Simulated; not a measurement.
## Molecular dynamics of Tl6SeI4

Input file:

```yaml
crystal:
  lattice:
    - [9.26978, 0.0, 0.0]
    - [0.0, 9.26978, 0.0]
    - [0.0, 0.0, 9.77175]
  atoms:
    - { symbol: Tl, position: [0.36836125, 0.59040771, 0.39178023] }
    - { symbol: Tl, position: [0.11280022, 0.02655733, 0.11968237] }
    - { symbol: Tl, position: [0.45773621, 0.40424469, 0.71655596] }
    - { symbol: Tl, position: [-0.10939685, -0.06564865, 0.86395886] }
    - { symbol: Tl, position: [0.4801028, 0.0876542, -0.01060845] }
    - { symbol: Tl, position: [0.8455161, 0.38575389, 0.0542143] }
    - { symbol: Tl, position: [0.56299901, 0.68931, 0.00866239] }
    - { symbol: Tl, position: [0.22190773, 0.57040513, -0.05448604] }
    - { symbol: Tl, position: [0.68452557, 0.42315911, 0.49233802] }
    - { symbol: Tl, position: [0.24338069, 0.27576772, 0.51652722] }
    - { symbol: Tl, position: [0.11989389, 0.85491205, 0.50986147] }
    - { symbol: Tl, position: [0.79250142, 0.83347133, 0.46060595] }
    - { symbol: Se, position: [0.57443135, 0.47677969, 0.21015815] }
    - { symbol: Se, position: [-0.01460373, 0.11370816, 0.48908051] }
    - { symbol: I, position: [0.21305378, 0.35329879, 0.18729937] }
    - { symbol: I, position: [0.75379249, 0.11653394, 0.18723286] }
    - { symbol: I, position: [0.93400838, 0.72883899, 0.17772716] }
    - { symbol: I, position: [0.42427055, 0.85159909, 0.21274719] }
    - { symbol: I, position: [0.87687177, 0.59859261, 0.73744052] }
    - { symbol: I, position: [0.29575685, 0.86230354, 0.75818395] }
    - { symbol: I, position: [0.17986804, 0.21410431, 0.8345614] }
    - { symbol: I, position: [0.63893052, 0.09602995, 0.6695506] }
basis:
  ecutwfc: 420.0
kpoints:
  mp_grid: { grid: [1, 1, 1] }
hamiltonian:
  xc: lda
scf:
  occupations: { method: fermi_dirac, width: 0.05 }
  lower_state_search: "off"
md:
  timestep: 4.5
  n_steps: 400
  ensemble: nvt_langevin
  temperature: 1560.0
  initial_velocities: maxwell_boltzmann
  seed: 974555
  friction: 0.005
```

Launched with:

```bash
$ dft run input.yaml --threads 2 --pin off --max-ram 5120MiB --backend cpu --events-out ev --progress --plain --runs-dir out
```

It goes on from the last frame of an earlier run, with new velocities.

Output, in part (step lines):

```
md step     0: t =     0.00 fs  T =  1489.1 K  F+E_penalty+E_count = -203377.15589657 eV  E_kin = 4.234558 eV  (10 SCF iters)
md step     1: t =     4.50 fs  T =  1582.9 K  F+E_penalty+E_count = -203377.21160421 eV  E_kin = 4.501429 eV  (9 SCF iters)
md step     2: t =     9.00 fs  T =  1531.6 K  F+E_penalty+E_count = -203377.25639245 eV  E_kin = 4.355471 eV  (9 SCF iters)
md step     3: t =    13.50 fs  T =  1548.8 K  F+E_penalty+E_count = -203377.28418143 eV  E_kin = 4.404223 eV  (9 SCF iters)
md step     4: t =    18.00 fs  T =  1562.5 K  F+E_penalty+E_count = -203377.29098023 eV  E_kin = 4.443185 eV  (9 SCF iters)
md step     5: t =    22.50 fs  T =  1446.5 K  F+E_penalty+E_count = -203377.28210369 eV  E_kin = 4.113491 eV  (6 SCF iters)
md step     6: t =    27.00 fs  T =  1474.2 K  F+E_penalty+E_count = -203377.26266232 eV  E_kin = 4.192239 eV  (6 SCF iters)
md step     7: t =    31.50 fs  T =  1520.1 K  F+E_penalty+E_count = -203377.23236328 eV  E_kin = 4.322688 eV  (6 SCF iters)
[... lines left out ...]
md step   400: t =  1800.00 fs  T =  1402.4 K  F+E_penalty+E_count = -203376.99127904 eV  E_kin = 3.987929 eV  (9 SCF iters)
```

The steps, from the saved trajectory:

| time (fs) | T (K) | potential energy less start (eV) |
| --- | --- | --- |
| 0 | 1489 | 0.000 |
| 58.5 | 1666 | 0.406 |
| 117 | 1533 | 1.413 |
| 175.5 | 1492 | 1.331 |
| 234 | 1574 | 0.841 |
| 292.5 | 1355 | 1.479 |
| 351 | 1103 | 1.953 |
| 409.5 | 1399 | 1.434 |
| 468 | 1696 | 1.011 |
| 526.5 | 1602 | 1.129 |
| 585 | 1328 | 0.877 |
| 643.5 | 1336 | 0.018 |
| 702 | 1527 | 0.208 |
| 760.5 | 1864 | -0.143 |
| 819 | 1214 | 1.544 |
| 877.5 | 1093 | 0.979 |
| 936 | 1587 | 0.782 |
| 994.5 | 1319 | 1.120 |
| 1053 | 1405 | 0.899 |
| 1111.5 | 1760 | 0.658 |
| 1170 | 1468 | 0.778 |
| 1228.5 | 1807 | 2.375 |
| 1287 | 2225 | 1.685 |
| 1345.5 | 2128 | 0.754 |
| 1404 | 1718 | 1.333 |
| 1462.5 | 1248 | 1.363 |
| 1521 | 1497 | 0.922 |
| 1579.5 | 1455 | 0.587 |
| 1638 | 1570 | 0.281 |
| 1696.5 | 1549 | -0.134 |
| 1755 | 1441 | -0.047 |

All steps were run. A run of 1.8 ps of so small a system gives no equilibrium averages. Limits of this set-up: coarse k mesh.

Mean squared displacements from the first frame to the last, about the centre of mass: Tl 2.69 Å², Se 3.55 Å², I 1.38 Å².

Last frame:

```xyz
22
Lattice="9.2698 0.0000 0.0000 0.0000 9.2698 0.0000 0.0000 0.0000 9.7718" Properties=species:S:1:pos:R:3
Tl 2.839 4.616 4.310
Tl 1.812 0.136 -0.843
Tl 5.534 4.388 8.065
Tl -3.020 1.263 8.192
Tl 4.452 1.018 0.958
Tl 8.556 3.128 0.005
Tl 7.386 6.552 0.196
Tl 2.111 6.050 -0.039
Tl 7.148 2.565 3.531
Tl 0.570 2.346 5.760
Tl 1.057 7.723 4.987
Tl 7.238 7.533 4.217
Se 5.702 3.564 0.731
Se -0.807 0.148 6.635
I 1.748 2.188 2.052
I 7.489 0.121 1.931
I 9.465 5.551 2.586
I 3.779 7.731 2.308
I 9.050 5.912 7.595
I 3.373 7.014 6.644
I 2.655 2.825 8.206
I 4.946 1.429 5.690
```

Time of the run: 9.8 min on 2 threads of AMD EPYC 9R45 96-Core Processor (Zen 5), with other jobs on the host, peak memory 0.97 GiB.
